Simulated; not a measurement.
# SiO₂ with one O vacancy: a line through an energy map, part 3 of 3

Aim: follow the energy of SiO₂ with one O vacancy (11 atoms in the cell) along one coordinate, shift of O10 across the path, along a normal, with the other held at path of O10 from its site (0) to the vacancy (1), 2.625 Å = 0.125.

DFT PBEsol, scalar-relativistic, plane waves, PAW.

## (9) Variant: xc lda, occupations.width 0.025, ecutwfc left out

Input file input.yaml:

```yaml
crystal:
  lattice:
    - [5.0280710349, 0.0, 0.0]
    - [0.0, 5.0280710349, 0.0]
    - [0.0, 0.0, 7.008869821]
  atoms:
    - { symbol: Si, position: [0.2980688287, 0.2980688287, 0.0] }
    - { symbol: Si, position: [0.2019311713, 0.7980688287, 0.25] }
    - { symbol: Si, position: [0.7019311713, 0.7019311713, 0.5] }
    - { symbol: Si, position: [0.7980688287, 0.2019311713, 0.75] }
    - { symbol: O, position: [0.3980463861, 0.7395636057, 0.4283767504] }
    - { symbol: O, position: [0.7604363943, 0.8980463861, 0.6783767504] }
    - { symbol: O, position: [0.6019536139, 0.2604363943, 0.9283767504] }
    - { symbol: O, position: [0.7395636057, 0.3980463861, 0.5716232496] }
    - { symbol: O, position: [0.8980463861, 0.7604363943, 0.3216232496] }
    - { symbol: O, position: [0.2399687304, 0.5780916525, 0.1763047473] }
    - { symbol: O, position: [0.1019536139, 0.2395636057, 0.8216232496] }
kpoints:
  mp_grid: { grid: [4, 4, 4] }
hamiltonian:
  xc: lda
  pseudopotentials: { kind: paw, paw: { folder: soft_1 } }
scf:
  occupations: { method: gaussian, width: 0.025 }
output:
  forces: true
  eigenvalues: true
  stress: true
```

Command:

```sh
$ dft run input.yaml --threads 4 --pin off --max-ram 8192MiB --backend cpu --events-out ev --progress --plain --runs-dir out
```

What it wrote:

```text
Warning: <dir> the record states the generating functional pbe (its physics header spells it `PBE`), which answers neither for hamiltonian.xc's functional nor for the lda family's — results may be inconsistent (PPs are generated against a specific XC)
Warning: <dir> the record states the generating functional pbe (its physics header spells it `PBE`), which answers neither for hamiltonian.xc's functional nor for the lda family's — results may be inconsistent (PPs are generated against a specific XC)
Warning: RAYON_NUM_THREADS=4 ignored (pool sized by the plan → 4); use --threads N
Engine: dft, aarch64-unknown-linux-gnu
Pseudopotentials: kind: paw
Pseudopotential: Si, paw, valence charge 4, recommended cutoff 420 eV (normal), <dir>
Pseudopotential: O, paw, valence charge 6, recommended cutoff 420 eV (normal), <dir>
Functional definition: SPW92
  exchange = slater_x
  correlation = pw_c
Crystal: 11 atoms, lattice volume = 177.195 Å³
Basis set: ecut = 420 eV, 3491 PW (Γ)
Bands: 40, of which v1, the nominal top of the filled ones, is band 29 counted from 1 (28 counted from 0)
Symmetry: 1 space group operations
Space group: P1 (ITA 1), of the structure as read, at distance tolerance 5.6e-5 Å
k-points: 36 of 64 (time reversal used)
Non-local potential: Si, projectors of the file, l = 0: 2, l = 1: 2, l = 2: 1
Non-local potential: O, projectors of the file, l = 0: 2, l = 1: 2, l = 2: 1
PAW form: soft (Blöchl's): semilocal exchange-correlation on the pseudo side does not see the compensation charge
PAW frozen core: Si, regenerated for the run's functional, and the local potential with it (the file was generated under x = pbe(κ = 0.804, μ = 0.2195149727645171), c = pbe(β = 0.06672455060314922))
PAW frozen core: O, regenerated for the run's functional, and the local potential with it (the file was generated under x = pbe(κ = 0.804, μ = 0.2195149727645171), c = pbe(β = 0.06672455060314922))
PAW one-centre angular grid: Si, 110 points (default); XC on 64 Gauss nodes
PAW one-centre angular grid: O, 110 points (default); XC on 64 Gauss nodes
Initial density: superposition of atomic densities (chi_scale 0.1, normalization cell, long waves kept (reshape's long-wave potential 0.21 eV rms))
Initial wavefunctions: pseudopotential atomic-orbital guess
Functional: x = slater, c = lda
SCF iter   1: F=—  HF=-6331.985750 eV  |F-HF|=—  |Δ(HF+E_count)|=         —  Δρ=1.23e-1  dr2=2.41e1  ethr=3.10e-3  ⟨swp⟩=7.2  Hψ=7670  notcnv=0  defer=18
preconditioner: auto → Resta (q_TF=auto, 2.265 Å⁻¹)  ε∞=2.7  [insulator: Δε(μ)=3.018 eV  Ē_g=16.172 eV  σ=0.025 eV  W_gap=1.00  n_scr=36 (ndim 8)  ℏωp=20.9 eV  f_vac=0.125  D(μ)=0.00/eV (n_scr^D=0)  ε∞_Penn≈2.7]
SCF iter   2: F=—  HF=-6325.056129 eV  |F-HF|=—  |Δ(HF+E_count)|=    6.93e0  Δρ=4.25e-2  dr2=1.46e0  ethr=3.10e-3  ⟨swp⟩=4.4  Hψ=4032  notcnv=0  defer=240
SCF iter   3: F=—  HF=-6324.690866 eV  |F-HF|=—  |Δ(HF+E_count)|=   3.65e-1  Δρ=1.81e-2  dr2=4.04e-1  ethr=2.51e-3  ⟨swp⟩=3.0  Hψ=2660  notcnv=0  defer=36
automatic band count: iteration 3 solves 34 bands in place of 40: the levels show a gap, and the empty bands left out lie too high to hold charge; the band table lists the bands solved (type scf.n_extra_bands for more)
SCF iter   4: F=—  HF=-6324.588818 eV  |F-HF|=—  |Δ(HF+E_count)|=   1.02e-1  Δρ=2.45e-3  dr2=1.12e-2  ethr=6.96e-4  ⟨swp⟩=4.0  Hψ=2469  notcnv=0
automatic band count: iteration 4 solves 33 bands in place of 34: the levels show a gap, and the empty bands left out lie too high to hold charge; the band table lists the bands solved (type scf.n_extra_bands for more)
SCF iter   5: F=—  HF=-6324.590449 eV  |F-HF|=—  |Δ(HF+E_count)|=   1.63e-3  Δρ=1.62e-3  dr2=3.82e-3  ethr=1.93e-5  ⟨swp⟩=2.6  Hψ=2600  notcnv=0
SCF iter   6: F=—  HF=-6324.590292 eV  |F-HF|=—  |Δ(HF+E_count)|=   1.57e-4  Δρ=4.25e-4  dr2=3.38e-4  ethr=6.59e-6  ⟨swp⟩=2.0  Hψ=2235  notcnv=0
SCF iter   7: F=—  HF=-6324.590469 eV  |F-HF|=—  |Δ(HF+E_count)|=   1.77e-4  Δρ=1.28e-4  dr2=3.67e-5  ethr=5.83e-7  ⟨swp⟩=2.0  Hψ=1968  notcnv=0
SCF iter   8: F=—  HF=-6324.590494 eV  |F-HF|=—  |Δ(HF+E_count)|=   2.48e-5  Δρ=4.53e-5  dr2=3.18e-6  ethr=6.33e-8  ⟨swp⟩=2.0  Hψ=1898  notcnv=0
SCF iter   9: F=—  HF=-6324.590495 eV  |F-HF|=—  |Δ(HF+E_count)|=   1.62e-6  Δρ=2.51e-5  dr2=8.82e-7  ethr=5.48e-9  ⟨swp⟩=2.0  Hψ=2060  notcnv=0
SCF iter  10: F=-6324.590495 eV  HF=-6324.590495 eV  |F-HF|=5.62e-8  |Δ(HF+E_count)|=   8.44e-8  Δρ=5.42e-6  dr2=6.06e-8  ethr=1.72e-10  ⟨swp⟩=6.0  Hψ=6977  notcnv=0
SCF 1 converged in 10 iterations: F = -6324.590495 eV  dr2 = 6.06e-8
SCF converged after 10 iterations
Free energy (F): -6324.590495 eV
Harris-Foulkes:  -6324.590495 eV  (|F-HF|=5.62e-8)
Internal energy: -6324.590495 eV  (E = F + TS)
E sigma→0 (E₀):  -6324.590495 eV
Fermi energy:    3.925374 eV
--- Per-component energies (eV) ---
  E_band       = -363.094267
  E_kinetic    = 1378.799177
  E_local      = -4364.443012  (includes V_loc(G=0)·N_el)
  E_nonlocal   = 481.225420
  E_hartree    = 1651.632462
  E_xc         = -718.613795
  E_vxc        = -828.240558  (∫ρ·V_xc dr)
  E_paw        = -3014.139634  (= ΣΔE_a)
  E_vpaw       = -333.702121  (= ΣTr[D̂ρ^β])
  E_aug_tail   = 0.006006  (compensation charges beyond the density's cutoff)
  E_ewald      = -1740.072892
  E_core_change = 1.015773  (= ΣΔE_core)
  E_smearing   = -0.000000  (= −TS)
  E_closure    = 0.000000  (closes the sum)
  Σ components = -6324.590495   (vs F -6324.590495, Δ=0.00e0)
--- Forces (eV/Å), atoms counted from 1 ---
  atom   1  Si    -0.84671890    -1.81075110     4.02965940
  atom   2  Si    -5.35107599    32.63248536    15.13872913
  atom   3  Si    -0.55135739     0.51162346    -1.02801045
  atom   4  Si    -0.26725914    -0.20802884    -1.08996429
  atom   5  O      1.67447699     1.69306092     2.87761879
  atom   6  O      0.23253948     0.53742967     0.56695625
  atom   7  O     -0.40096349     0.93252278     0.11810889
  atom   8  O      0.09673484    -0.17316903     0.58986322
  atom   9  O     -1.69042181     1.25835597     1.39930256
  atom  10  O      6.87560555   -36.36631674   -22.81060109
  atom  11  O      0.22847323     0.99276083     0.20828490
  max |Σ_I F_I| component: 5.27e-5 eV/Å
--- Stress (GPa, compression-positive) ---
        1.186432      -5.989293      -1.081357
       -5.989293      24.413020      18.259882
       -1.081356      18.259883       5.571811
  P = ⅓ Tr σ = 10.3904 GPa (103.904 kbar)
--- Band table (eV; the first three rows and the last of 36) ---
  k-point 0: bands = ["-18.9300", "-18.5215", "-17.6602", "-17.1973", "-16.6173", "-16.2725", "-15.8980", "-8.9608", "-7.0893", "-6.4119", "-5.5406", "-5.1566", "-4.8682", "-4.6133", "-3.3068", "-2.8937", "-2.5889", "-2.4744", "-2.1603", "-1.8341", "-1.5410", "-1.3695", "-0.9828", "-0.6717", "-0.6530", "0.0067", "0.3113", "0.8681", "1.6533", "5.5881", "6.4659", "7.8178", "7.9515"]
  k-point 1: bands = ["-18.8877", "-18.5989", "-17.6053", "-17.1973", "-16.6173", "-16.2942", "-15.8997", "-8.8673", "-7.4164", "-6.1266", "-5.5162", "-5.1588", "-4.9065", "-4.6456", "-3.2870", "-2.9143", "-2.5708", "-2.4040", "-2.1957", "-1.8424", "-1.5419", "-1.4511", "-0.9558", "-0.6966", "-0.5911", "-0.0570", "0.3083", "0.8249", "1.7777", "5.4330", "6.5867", "7.5171", "8.2300"]
  k-point 2: bands = ["-18.8047", "-18.7129", "-17.5534", "-17.1974", "-16.6174", "-16.3171", "-15.9013", "-8.7480", "-7.6793", "-5.9258", "-5.4882", "-5.1611", "-4.9465", "-4.6829", "-3.2564", "-2.9458", "-2.5474", "-2.3387", "-2.2323", "-1.8480", "-1.5467", "-1.5179", "-0.9450", "-0.6649", "-0.5728", "-0.1253", "0.3054", "0.7788", "1.9085", "5.2685", "6.7467", "7.3654", "8.2740"]
  k-point 35: bands = ["-18.6797", "-18.1801", "-17.8426", "-17.5683", "-16.9030", "-16.2738", "-15.9379", "-7.4961", "-7.3407", "-6.8190", "-5.9766", "-4.9300", "-4.6409", "-4.1657", "-3.5947", "-2.8009", "-2.6872", "-2.4703", "-2.3798", "-2.0399", "-1.8655", "-1.5619", "-1.0845", "-0.9184", "-0.7060", "-0.2970", "0.2343", "0.6342", "2.5822", "5.5582", "6.8064", "7.4266", "8.0176"]
```

Run time: 5.9 s. Hardware: 4 threads of Arm Neoverse V2, shared host; peak memory 0.48 GiB.

| run | ending | energy change | pressure (GPa) | gap (eV) | force (eV/Å) | cycles | time |
| --- | --- | --- | --- | --- | --- | --- | --- |
| step 8 | converged | - | 13.8 | 2.81 | 44.43 | 10 | 8.3 s |
| variant | converged | not comparable | 10.4 | 2.69 | 43.48 | 10 | 5.9 s |

After a change of functional the difference of the totals has no physical meaning; the pressure goes from 13.8 to 10.4 GPa, the gap on the mesh goes from 2.81 to 2.69 eV and the largest force goes from 44.43 to 43.48 eV/Å. The smearing changed too.

## (10) Results

This closing draws on all 3 parts.

```
shift of O10 across the path, along a normal (Å)  step  energy (eV)  slope (eV per Å)  pressure (GPa)  band gap on the k-mesh (eV)  largest force on an atom (eV/Å)
                                          −0.450     3         13.8               −42            26.0                         3.21                               82
                                          −0.225     4          5.9               −28            13.5                         3.43                               43
                                           0.000     5          1.3               −13             5.0                         3.20                               17
                                           0.225     6          0.0                 1             1.8                         2.89                                5
                                           0.450     7          1.7                15             4.6                         2.81                               17
                                           0.675     8          6.9                34            13.8                         2.81                               44
```

Energies count from the lowest point of the line. Slopes come from the forces (and the stress, where the cell changes), not from differences of energies.

| run | outcome |
| --- | --- |
| step 9, run with xc lda, occupations.width 0.025, ecutwfc left out (against step 8) | converged; the pressure goes from 13.8 to 10.4 GPa; the gap on the mesh goes from 2.81 to 2.69 eV |

**Reading.** Along the line the energy is lowest at 0.225 Å. The highest point computed, at −0.450 Å, lies 13.8 eV above the lowest. This is one cut through a surface in two coordinates; the map's lowest point lies off it. Where forces pass 15 eV/Å atoms stand far too close, the PAW spheres overlap strongly and those numbers are rough.

The gaps are Kohn-Sham values of a semilocal functional, not quasiparticle or optical gaps. Such gaps usually fall short of the measured ones.
